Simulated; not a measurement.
# SrLa2Al2O7 (I4/mmm): melt, quench and glass, part 3 of 4

Aim: pack the atoms of SrLa2Al2O7 (I4/mmm) at random at 1.15 times the crystal's volume, melt them at 3300 K, quench, and relax to a glass.

DFT PBE, scalar-relativistic, plane waves, PAW.

## (13) Relaxing the quenched cell, volume free

input.yaml reads:

```yaml
crystal:
  lattice:
    - [6.9783349661, 0.0, 0.0]
    - [0.0, 6.9783349661, 0.0]
    - [0.0, 0.0, 6.9783349661]
  atoms:
    - { symbol: Al, position: [0.8531475861, 0.9856395179, 0.7474773454] }
    - { symbol: Al, position: [0.3351594945, 0.6987515233, 0.4579933903] }
    - { symbol: Al, position: [0.5763687768, 0.0233985154, 0.4708559044] }
    - { symbol: Al, position: [0.9816731137, 0.7650530267, 0.4364892341] }
    - { symbol: La, position: [0.2445110975, 0.6859734835, 0.9366128653] }
    - { symbol: La, position: [0.6917111568, 0.4796657703, 0.6390673882] }
    - { symbol: La, position: [0.1790785301, 0.3113741495, 0.409478792] }
    - { symbol: La, position: [0.7531115861, 0.3128876871, 0.1335638523] }
    - { symbol: O, position: [0.5546952357, 0.5244756214, 0.9586982982] }
    - { symbol: O, position: [0.1734979159, 0.7517846163, 0.2712737894] }
    - { symbol: O, position: [0.0264089661, 0.8065910776, 0.6862152433] }
    - { symbol: O, position: [0.5186304649, 0.5740572272, 0.3508587176] }
    - { symbol: O, position: [0.9484309289, 0.2302758539, 0.6865106752] }
    - { symbol: O, position: [0.8171777545, 0.9672975805, 0.3946911344] }
    - { symbol: O, position: [0.312806673, 0.9493705868, 0.5212286963] }
    - { symbol: O, position: [0.906003709, 0.003564947, 0.9952328936] }
    - { symbol: O, position: [0.2647766821, 0.5206068824, 0.6420007171] }
    - { symbol: O, position: [0.123466745, 0.3996591439, 0.0859433865] }
    - { symbol: O, position: [0.893946735, 0.5297291337, 0.36952937] }
    - { symbol: O, position: [0.5012114155, 0.1139757257, 0.2289481517] }
    - { symbol: O, position: [0.5126257155, 0.2208186222, 0.605088372] }
    - { symbol: O, position: [0.6330337221, 0.8631261543, 0.714830838] }
    - { symbol: Sr, position: [0.7263958855, 0.7662751141, 0.1149941818] }
    - { symbol: Sr, position: [0.2434251368, 0.1621941583, 0.8687348248] }
basis:
  ecutwfc: 420
kpoints:
  mp_grid: { grid: [1, 1, 1] }
hamiltonian:
  xc: pbe
scf:
  occupations: { method: gaussian, width: 0.05 }
output:
  forces: true
  stress: true
  eigenvalues: true
relax:
  adjacent_minimum: "off"
  f_tol: 0.05
  max_steps: 45
  cell: { stress_tol: 0.3, fix: [shape] }
```

The run is started by

```
dft run input.yaml --threads 8 --pin off --max-ram 14336MiB --backend cpu --events-out ev --progress --plain --runs-dir out
```

Standard output (excerpt; [...] marks lines left out):

```text
Warning: RAYON_NUM_THREADS=8 ignored (pool sized by the plan → 8); use --threads N
[...]
Pseudopotentials: kind: paw
Pseudopotential: Al, paw, valence charge 3, recommended cutoff 420 eV (normal), Al.paw
Pseudopotential: La, paw, valence charge 11, recommended cutoff 420 eV (normal), La.paw
Pseudopotential: O, paw, valence charge 6, recommended cutoff 420 eV (normal), O.paw
Pseudopotential: Sr, paw, valence charge 10, recommended cutoff 420 eV (normal), Sr.paw
[...]
relax step  18: F+E_penalty+E_count = -42219.42704329 eV  Δ(F+E_penalty+E_count) = -2.772e-3 eV  max|allowed force component| = 8.495e-2 eV/Å  Δτ_max = 0.0324 Å  P = +0.112 GPa  Ω = 351.163 Å³  energy of the carried Pulay correction = -3.498e-2 eV  fix = [alpha, beta, gamma, b/a, c/a]  [...]
relax step  19: F+E_penalty+E_count = -42219.42670160 eV  Δ(F+E_penalty+E_count) = +3.417e-4 eV  max|allowed force component| = 2.930e-1 eV/Å  Δτ_max = 0.1951 Å  P = +0.024 GPa  Ω = 353.760 Å³  energy of the carried Pulay correction = -4.283e-2 eV  fix = [alpha, beta, gamma, b/a, c/a]  [...]
```

## (14) The output, continued: the quenched cell relaxed, volume free

Output, continued:

```text
relax step  20: F+E_penalty+E_count = -42219.43015027 eV  Δ(F+E_penalty+E_count) = -3.449e-3 eV  max|allowed force component| = 3.957e-1 eV/Å  Δτ_max = 0.0693 Å  P = -0.772 GPa  Ω = 356.176 Å³  energy of the carried Pulay correction = -5.008e-2 eV  fix = [alpha, beta, gamma, b/a, c/a]  reactions: b/a -2.858, c/a -0.519 GPa; alpha -2.278, beta -3.459, gamma -1.582 GPa/rad  (8 SCF iters, dr2 threshold 2.40e-6 eV, accepted)
relax step  21: F+E_penalty+E_count = -42219.51522319 eV  Δ(F+E_penalty+E_count) = -8.507e-2 eV  max|allowed force component| = 2.888e-1 eV/Å  Δτ_max = 0.2000 Å  P = +0.291 GPa  Ω = 354.918 Å³  energy of the carried Pulay correction = -4.632e-2 eV  fix = [alpha, beta, gamma, b/a, c/a]  reactions: b/a -3.263, c/a -0.386 GPa; alpha -1.892, beta -2.640, gamma -0.832 GPa/rad  (9 SCF iters, dr2 threshold 2.40e-6 eV, accepted)
relax step  22: F+E_penalty+E_count = -42219.59319629 eV  Δ(F+E_penalty+E_count) = -7.797e-2 eV  max|allowed force component| = 3.336e-1 eV/Å  Δτ_max = 0.1950 Å  P = +0.270 GPa  Ω = 357.021 Å³  energy of the carried Pulay correction = -5.261e-2 eV  fix = [alpha, beta, gamma, b/a, c/a]  reactions: b/a -3.586, c/a -0.391 GPa; alpha -1.881, beta -1.719, gamma -0.288 GPa/rad  (9 SCF iters, dr2 threshold 2.40e-6 eV, accepted)
relax step  23: F+E_penalty+E_count = -42219.70504280 eV  Δ(F+E_penalty+E_count) = -1.118e-1 eV  max|allowed force component| = 4.195e-1 eV/Å  Δτ_max = 0.1952 Å  P = -0.077 GPa  Ω = 359.049 Å³  energy of the carried Pulay correction = -5.864e-2 eV  fix = [alpha, beta, gamma, b/a, c/a]  reactions: b/a -3.647, c/a -0.504 GPa; alpha -1.759, beta -1.033, gamma +0.173 GPa/rad  (8 SCF iters, dr2 threshold 2.40e-6 eV, accepted)
relax step  24: F+E_penalty+E_count = -42219.79368122 eV  Δ(F+E_penalty+E_count) = -8.864e-2 eV  max|allowed force component| = 4.904e-1 eV/Å  Δτ_max = 0.1950 Å  P = -0.115 GPa  Ω = 360.086 Å³  energy of the carried Pulay correction = -6.171e-2 eV  fix = [alpha, beta, gamma, b/a, c/a]  reactions: b/a -3.624, c/a -0.601 GPa; alpha -1.837, beta -0.515, gamma +0.344 GPa/rad  (8 SCF iters, dr2 threshold 2.40e-6 eV, accepted)
relax step  25: F+E_penalty+E_count = -42219.75680509 eV  Δ(F+E_penalty+E_count) = +3.688e-2 eV  max|allowed force component| = 8.228e-1 eV/Å  Δτ_max = 0.1957 Å  P = -0.098 GPa  Ω = 359.820 Å³  energy of the carried Pulay correction = -6.093e-2 eV  fix = [alpha, beta, gamma, b/a, c/a]  (8 SCF iters, dr2 threshold 2.40e-6 eV, rejected (line search))
relax step  26: F+E_penalty+E_count = -42219.88717464 eV  Δ(F+E_penalty+E_count) = -9.349e-2 eV  max|allowed force component| = 3.048e-1 eV/Å  Δτ_max = 0.0953 Å  P = -0.094 GPa  Ω = 359.999 Å³  energy of the carried Pulay correction = -6.146e-2 eV  fix = [alpha, beta, gamma, b/a, c/a]  reactions: b/a -3.763, c/a -0.553 GPa; alpha -1.674, beta -0.680, gamma +0.297 GPa/rad  (12 SCF iters, accepted)
relax step  27: F+E_penalty+E_count = -42219.94153024 eV  Δ(F+E_penalty+E_count) = -5.436e-2 eV  max|allowed force component| = 2.668e-1 eV/Å  Δτ_max = 0.1000 Å  P = -0.025 GPa  Ω = 360.427 Å³  energy of the carried Pulay correction = -6.272e-2 eV  fix = [alpha, beta, gamma, b/a, c/a]  reactions: b/a -3.889, c/a -0.504 GPa; alpha -1.691, beta -0.749, gamma +0.157 GPa/rad  (7 SCF iters, dr2 threshold 2.40e-6 eV, accepted)
relax step  28: F+E_penalty+E_count = -42219.95482385 eV  Δ(F+E_penalty+E_count) = -1.329e-2 eV  max|allowed force component| = 3.987e-1 eV/Å  Δτ_max = 0.1485 Å  P = +0.202 GPa  Ω = 360.921 Å³  energy of the carried Pulay correction = -6.418e-2 eV  fix = [alpha, beta, gamma, b/a, c/a]  reactions: b/a -3.927, c/a -0.522 GPa; alpha -1.709, beta -0.898, gamma -0.219 GPa/rad  (8 SCF iters, dr2 threshold 2.40e-6 eV, accepted)
relax step  29: F+E_penalty+E_count = -42219.94243752 eV  Δ(F+E_penalty+E_count) = +1.239e-2 eV  max|allowed force component| = 2.841e-1 eV/Å  Δτ_max = 0.2000 Å  P = -0.105 GPa  Ω = 361.422 Å³  energy of the carried Pulay correction = -6.566e-2 eV  fix = [alpha, beta, gamma, b/a, c/a]  (9 SCF iters, dr2 threshold 2.40e-6 eV, rejected (line search))
relax step  30: F+E_penalty+E_count = -42219.98556665 eV  Δ(F+E_penalty+E_count) = -3.074e-2 eV  max|allowed force component| = 5.363e-2 eV/Å  Δτ_max = 0.0686 Å  P = -0.135 GPa  Ω = 361.539 Å³  energy of the carried Pulay correction = -6.600e-2 eV  fix = [alpha, beta, gamma, b/a, c/a]  reactions: b/a -3.974, c/a -0.479 GPa; alpha -1.569, beta -1.041, gamma -0.244 GPa/rad  (12 SCF iters, accepted)
relax step  31: F+E_penalty+E_count = -42219.98424087 eV  Δ(F+E_penalty+E_count) = +1.326e-3 eV  max|allowed force component| = 1.277e-1 eV/Å  Δτ_max = 0.1000 Å  P = -0.088 GPa  Ω = 362.576 Å³  energy of the carried Pulay correction = -6.905e-2 eV  fix = [alpha, beta, gamma, b/a, c/a]  reactions: b/a -3.972, c/a -0.349 GPa; alpha -1.429, beta -0.917, gamma -0.464 GPa/rad  (9 SCF iters, dr2 threshold 1.80e-7 eV, accepted)
relax step  32: F+E_penalty+E_count = -42219.99025352 eV  Δ(F+E_penalty+E_count) = -6.013e-3 eV  max|allowed force component| = 8.762e-2 eV/Å  Δτ_max = 0.0199 Å  P = +0.130 GPa  Ω = 361.375 Å³  energy of the carried Pulay correction = -6.552e-2 eV  fix = [alpha, beta, gamma, b/a, c/a]  reactions: b/a -3.953, c/a -0.416 GPa; alpha -1.450, beta -1.003, gamma -0.439 GPa/rad  (7 SCF iters, dr2 threshold 1.02e-6 eV, accepted)
relax step  33: F+E_penalty+E_count = -42219.99127165 eV  Δ(F+E_penalty+E_count) = -1.018e-3 eV  max|allowed force component| = 5.319e-2 eV/Å  Δτ_max = 0.0159 Å  P = -0.000 GPa  Ω = 361.682 Å³  energy of the carried Pulay correction = -6.642e-2 eV  fix = [alpha, beta, gamma, b/a, c/a]  reactions: b/a -3.948, c/a -0.433 GPa; alpha -1.455, beta -1.018, gamma -0.428 GPa/rad  (7 SCF iters, dr2 threshold 4.80e-7 eV, accepted)
relax step  34: F+E_penalty+E_count = -42219.99228613 eV  Δ(F+E_penalty+E_count) = -1.014e-3 eV  max|allowed force component| = 1.627e-2 eV/Å  Δτ_max = 0.0133 Å  P = +0.013 GPa  Ω = 361.638 Å³  energy of the carried Pulay correction = -6.630e-2 eV  fix = [alpha, beta, gamma, b/a, c/a]  reactions: b/a -3.949, c/a -0.418 GPa; alpha -1.443, beta -1.019, gamma -0.434 GPa/rad  (6 SCF iters, dr2 threshold 1.77e-7 eV, accepted)
relax step  35: F+E_penalty+E_count = -42220.09470222 eV  Δ(F+E_penalty+E_count) = -1.024e-1 eV  max|allowed force component| = 1.472e-2 eV/Å  Δτ_max = 0.0000 Å  P = +0.462 GPa  Ω = 361.638 Å³  fix = [alpha, beta, gamma, b/a, c/a]  reactions: b/a -3.953, c/a -0.425 GPa; alpha -1.451, beta -1.020, gamma -0.433 GPa/rad  stress off target by 4.62e-1 GPa on what of the cell is left free  SCF on the basis re-selected at this cell (its energy is not comparable with the rows above)  (7 SCF iters)
relax step  36: F+E_penalty+E_count = -42220.09051523 eV  Δ(F+E_penalty+E_count) = +4.187e-3 eV  max|allowed force component| = 4.457e-2 eV/Å  Δτ_max = 0.0327 Å  P = +0.026 GPa  Ω = 364.174 Å³  energy of the carried Pulay correction = -7.277e-3 eV  fix = [alpha, beta, gamma, b/a, c/a]  reactions: b/a -4.036, c/a -0.360 GPa; alpha -1.429, beta -0.965, gamma -0.462 GPa/rad  (8 SCF iters, dr2 threshold 5.34e-7 eV, accepted)
iter 1 solved again at ethr=9.30e-7 eV; its pass at ethr=3.10e-3 eV (dr2=1.49e-3 eV) is discarded
SCF iter   1: F=—  HF=-42220.097482 eV  |F-HF|=—  |Δ(HF+E_count)|=         —  Δρ=9.47e-5  dr2=2.46e-6  ethr=9.30e-7  ⟨swp⟩=4.0  Hψ=751  notcnv=0
eigensolver tolerance schedule: the retry pair's looser diagonalisation over-reported the residual by 604.21 of it (diagonalisation noise at 0.22 of the residual, at the tolerance the schedule requests for it); recorded, not acted on — ethr = c·dr2/N_el stays at c = 1.0e-1
preconditioner: auto → Resta (q_TF=auto, 2.379 Å⁻¹)  ε∞=4.8  [insulator: Δε(μ)=3.463 eV  Ē_g=12.143 eV  σ=0.050 eV  W_gap=1.00  n_scr=80 (ndim 8)  ℏωp=23.7 eV  f_vac=0.049  D(μ)=0.00/eV (n_scr^D=0)  ε∞_Penn≈4.8]
SCF iter   2: F=—  HF=-42220.097718 eV  |F-HF|=—  |Δ(HF+E_count)|=   2.36e-4  Δρ=4.71e-5  dr2=8.07e-7  ethr=1.54e-9  ⟨swp⟩=3.0  Hψ=264  notcnv=0
SCF iter   3: F=—  HF=-42220.097816 eV  |F-HF|=—  |Δ(HF+E_count)|=   9.74e-5  Δρ=2.07e-5  dr2=1.34e-7  ethr=5.04e-10  ⟨swp⟩=2.0  Hψ=146  notcnv=0
SCF iter   4: F=—  HF=-42220.097837 eV  |F-HF|=—  |Δ(HF+E_count)|=   2.13e-5  Δρ=2.74e-6  dr2=2.38e-8  ethr=8.36e-11  ⟨swp⟩=2.0  Hψ=178  notcnv=0
SCF iter   5: F=-42220.097837 eV  HF=-42220.097837 eV  |F-HF|=1.51e-8  |Δ(HF+E_count)|=   7.53e-9  Δρ=9.16e-7  dr2=4.76e-9  ethr=5.40e-12  ⟨swp⟩=9.0  Hψ=478  notcnv=0
SCF 37 converged in 5 iterations: F = -42220.097837 eV  dr2 = 4.76e-9
relax step  37: F+E_penalty+E_count = -42220.09783677 eV  Δ(F+E_penalty+E_count) = -7.322e-3 eV  max|allowed force component| = 4.480e-2 eV/Å  Δτ_max = 0.0000 Å  P = +0.042 GPa  Ω = 364.174 Å³  fix = [alpha, beta, gamma, b/a, c/a]  reactions: b/a -4.036, c/a -0.360 GPa; alpha -1.430, beta -0.965, gamma -0.461 GPa/rad  stress off target by 4.15e-2 GPa on what of the cell is left free  SCF on the basis re-selected at this cell (its energy is not comparable with the rows above)  (5 SCF iters)
basis re-selected at this cell: Δ(F+E_penalty+E_count) = -7.322e-3 eV, ΔP = +0.015 GPa vs the last step (what re-selecting the basis moved, of the pressure what is left beyond the Pulay correction that the steps carried, after the strain that the cell walked since its last selection, with what the two solves' SCF thresholds leave and, on support functions, any second-order correction that the steps lacked; it is no measure of the basis error at this ecutwfc). This SCF's stress stands 4.15e-2 GPa from its target on what of the cell is left free (relax.cell.stress_tol is 3.00e-1 GPa) and its largest allowed force component is 4.48e-2 eV/Å (relax.f_tol is 5.00e-2 eV/Å): within both
SCF converged after 5 iterations
Free energy (F): -42220.097837 eV
Harris-Foulkes:  -42220.097837 eV  (|F-HF|=1.51e-8)
Internal energy: -42220.097837 eV  (E = F + TS)
E sigma→0 (E₀):  -42220.097837 eV
Fermi energy:    8.975039 eV
--- Per-component energies (eV) ---
  E_band       = -344.551538
  E_kinetic    = 3834.898505
  E_local      = -8060.572280  (includes V_loc(G=0)·N_el)
  E_nonlocal   = 1500.422444
  E_hartree    = 2802.985899
  E_xc         = -2112.268763
  E_vxc        = -2369.170565  (∫ρ·V_xc dr)
  E_paw        = -31142.664622  (= ΣΔE_a)
  E_vpaw       = -856.137442  (= ΣTr[D̂ρ^β])
  E_aug_tail   = 0.034329  (compensation charges beyond the density's cutoff)
  E_ewald      = -9042.933349
  E_smearing   = -0.000000  (= −TS)
  E_closure    = -0.000000  (closes the sum)
  Σ components = -42220.097837   (vs F -42220.097837, Δ=0.00e0)
--- Forces (eV/Å), atoms counted from 1 ---
  atom   1  Al    -0.04479753    -0.03112673    -0.01010883
  atom   2  Al     0.01669283    -0.01499502     0.00520248
  atom   3  Al     0.02136758    -0.03942429     0.01763774
  atom   4  Al     0.02128250     0.01544694    -0.01618615
  atom   5  La     0.03388155     0.00449763    -0.02996241
  atom   6  La     0.01732218    -0.00062753     0.02769366
  atom   7  La    -0.00659542    -0.02149770    -0.01549284
  atom   8  La     0.01206256     0.00134248     0.00132528
  atom   9  O      0.00196284     0.01944620     0.01566613
  atom  10  O     -0.01229120     0.01288682    -0.00594851
  atom  11  O     -0.00994325     0.01289806     0.02299249
  atom  12  O      0.00104518     0.01655563     0.00642262
  atom  13  O      0.01183772    -0.00867937     0.00854710
  atom  14  O      0.00366593     0.00962789    -0.00250129
  atom  15  O     -0.02074731     0.00167822    -0.01361295
  atom  16  O      0.00896378     0.00071252    -0.02022517
  atom  17  O     -0.01100571    -0.01762609     0.01830500
  atom  18  O      0.00106932    -0.01926430     0.00273950
  atom  19  O     -0.02105357    -0.00459479    -0.00159629
  atom  20  O     -0.01275327     0.02188354     0.01699250
  atom  21  O     -0.01249162     0.01309016    -0.01002281
  atom  22  O      0.01257352     0.01167520     0.00973292
  atom  23  Sr    -0.00336257    -0.00527346    -0.03387968
  atom  24  Sr    -0.00871088     0.02134655     0.00637394
  max |Σ_I F_I| component: 9.44e-5 eV/Å
--- Stress (GPa, compression-positive) ---
        4.437228       0.461328       0.964551
        0.461327      -3.994292       1.429805
        0.964541       1.429803      -0.318403
  P = ⅓ Tr σ = 0.0415 GPa (0.415 kbar)
--- Band table (eV) ---
  k-point 0: bands = ["-25.5798", "-25.0531", "-23.1279", "-23.0779", "-22.8989", "-22.7859", "-10.7004", "-10.2312", "-10.1727", "-10.0640", "-9.8900", "-9.6327", "-9.5323", "-9.5052", "-9.3680", "-9.3362", "-9.1006", "-9.0276", "-8.7926", "-8.6868", "-7.6025", "-7.5502", "-7.3983", "-7.1378", "-7.0290", "-6.9249", "-6.8487", "-6.7302", "-6.6309", "-6.4642", "-6.3451", "-6.3180", "-6.2024", "-6.1264", "-5.9515", "-5.4782", "-5.2096", "-5.0176", "2.1008", "2.3970", "2.6808", "3.0321", "3.4607", "3.7336", "3.8184", "4.0697", "4.1680", "4.2429", "4.3736", "4.5247", "4.6826", "4.8766", "4.9264", "5.0496", "5.1880", "5.2656", "5.3376", "5.4236", "5.5164", "5.5564", "5.6000", "5.7472", "5.8375", "5.9003", "5.9490", "6.0616", "6.1024", "6.1249", "6.1836", "6.2872", "6.3651", "6.4486", "6.4946", "6.5509", "6.6125", "6.6986", "6.7351", "6.8561", "7.0292", "7.2438", "10.7062", "11.2239", "11.4316", "11.5493", "11.6004", "11.6283", "11.6329", "11.6693", "11.6790", "11.7251", "11.7478", "11.7632", "11.7892", "11.8290", "11.8437", "11.8601", "11.9058", "11.9485", "11.9576", "12.0054", "12.0385", "12.0498", "12.0922", "12.1100"]
--- Relaxed structure (35 steps of the walk, 33 accepted, 2 SCFs on fresh bases) ---
  F+E_penalty+E_count = -42220.09783677 eV   max|allowed force component| = 4.480e-2 eV/Å   (the final SCF, on the basis selected at the relaxed cell)
  cell:  # Å, volume = 364.1742 Å³
    - [7.14117590590957, -8.39111368239779e-112, -5.950287326522494e-112]
    - [-8.39111368239779e-112, 7.14117590590957, -7.48115456503904e-111]
    - [-5.950287326522494e-112, -7.48115456503904e-111, 7.14117590590957]
  atoms:
    - { symbol: Al, position: [0.8990753703635727, 1.0145572710803399, 0.7540428934790412] }
    - { symbol: Al, position: [0.3215393896114297, 0.7369453035557249, 0.5552915958626541] }
    - { symbol: Al, position: [0.5881991465185844, -0.002747192133894508, 0.5144315513018907] }
    - { symbol: Al, position: [0.9253631102946749, 0.7579640039872869, 0.43465646790689777] }
    - { symbol: La, position: [0.14226734892942197, 0.6947566128475929, 1.003521151702939] }
    - { symbol: La, position: [0.7171824400767229, 0.4297239744375494, 0.6240868064047749] }
    - { symbol: La, position: [0.21881400587128255, 0.11970503623962131, 0.315649382800381] }
    - { symbol: La, position: [0.797709452527698, 0.2690428859666408, 0.14138331662988737] }
    - { symbol: O, position: [0.667440603279421, 0.4691633472362541, 0.9406410304611207] }
    - { symbol: O, position: [0.16209484577132444, 0.7556422718443888, 0.36034161625142375] }
    - { symbol: O, position: [-0.07327556506456419, 0.7685169262300272, 0.6842008364897043] }
    - { symbol: O, position: [0.5544368008083475, 0.7412371001051018, 0.4686121948234104] }
    - { symbol: O, position: [1.0026465308353216, 0.218578002132832, 0.653118020392624] }
    - { symbol: O, position: [0.8157506103507463, 0.9737844816832715, 0.3727180151493509] }
    - { symbol: O, position: [0.3334859607788573, 0.9823176473577048, 0.6011803867356333] }
    - { symbol: O, position: [0.9363842135475829, -0.0258047979129067, 0.9991932284075554] }
    - { symbol: O, position: [0.306949801451832, 0.5773338934335682, 0.7414545440702323] }
    - { symbol: O, position: [0.12149095017660883, 0.3601225155359426, 0.10143369965731779] }
    - { symbol: O, position: [0.8416246384390873, 0.5511869131810404, 0.3279233721135832] }
    - { symbol: O, position: [0.3503387027509222, -0.05187413916848482, 0.07102005821388956] }
    - { symbol: O, position: [0.5370200872930916, 0.22035375889718192, 0.38869514971624713] }
    - { symbol: O, position: [0.6608597220109202, 1.085219534106694, 0.7397784029519786] }
    - { symbol: Sr, position: [0.6404684421486673, 0.7728146742444921, 0.09891681717722149] }
    - { symbol: Sr, position: [0.3034284183284481, 0.22800609411203104, 0.8340275232002414] }
```

It took 42 s on 8 threads of AMD EPYC 7B13 (Zen 3), shared host; peak memory 0.58 GiB.

The steps of the relaxation, one in 2:

```csv
step,energy from step 1 (eV/cell),largest force component (eV/Å),pressure (GPa),volume (Å³)
1,0.0000,2.6665,3.82,339.83
3,-2.2603,0.7440,0.07,351.01
5,-2.9350,0.6140,-0.27,356.17
7,-3.3672,0.6170,0.25,360.27
9,-4.1047,1.0261,-0.11,359.42
11,-4.8781,0.3717,0.28,354.23
13,-5.0331,0.3781,0.13,349.90
15,-5.1048,0.0717,-0.09,350.90
17,-5.1133,0.0860,0.18,350.56
19,-5.1157,0.2930,0.02,353.76
21,-5.2042,0.2888,0.29,354.92
23,-5.3941,0.4195,-0.08,359.05
25x,-5.4458,0.8228,-0.10,359.82
27,-5.6306,0.2668,-0.03,360.43
29x,-5.6315,0.2841,-0.11,361.42
31,-5.6733,0.1277,-0.09,362.58
33,-5.6803,0.0532,0.00,361.68
35,-5.7837,0.0147,0.46,361.64
37,-5.7869,0.0448,0.04,364.17
```

Step 1 is the start. Steps 35, 37 repeat the geometry before on a plane-wave basis chosen anew for that cell, so the energy can jump there without any move; the table keeps such jumps. 2 steps were tried and not accepted (marked x).

| input's cell | before | after | change |
| --- | --- | --- | --- |
| a (Å) | 6.978 | 7.141 | +2.3 % |
| b (Å) | 6.978 | 7.141 | +2.3 % |
| c (Å) | 6.978 | 7.141 | +2.3 % |
| volume (Å³/atom) | 14.16 | 15.17 | +7.2 % |

The atom that moved most is O20, by 1.96 Å, apart from the change of the cell.

(Part 3 of 4 ends here.)
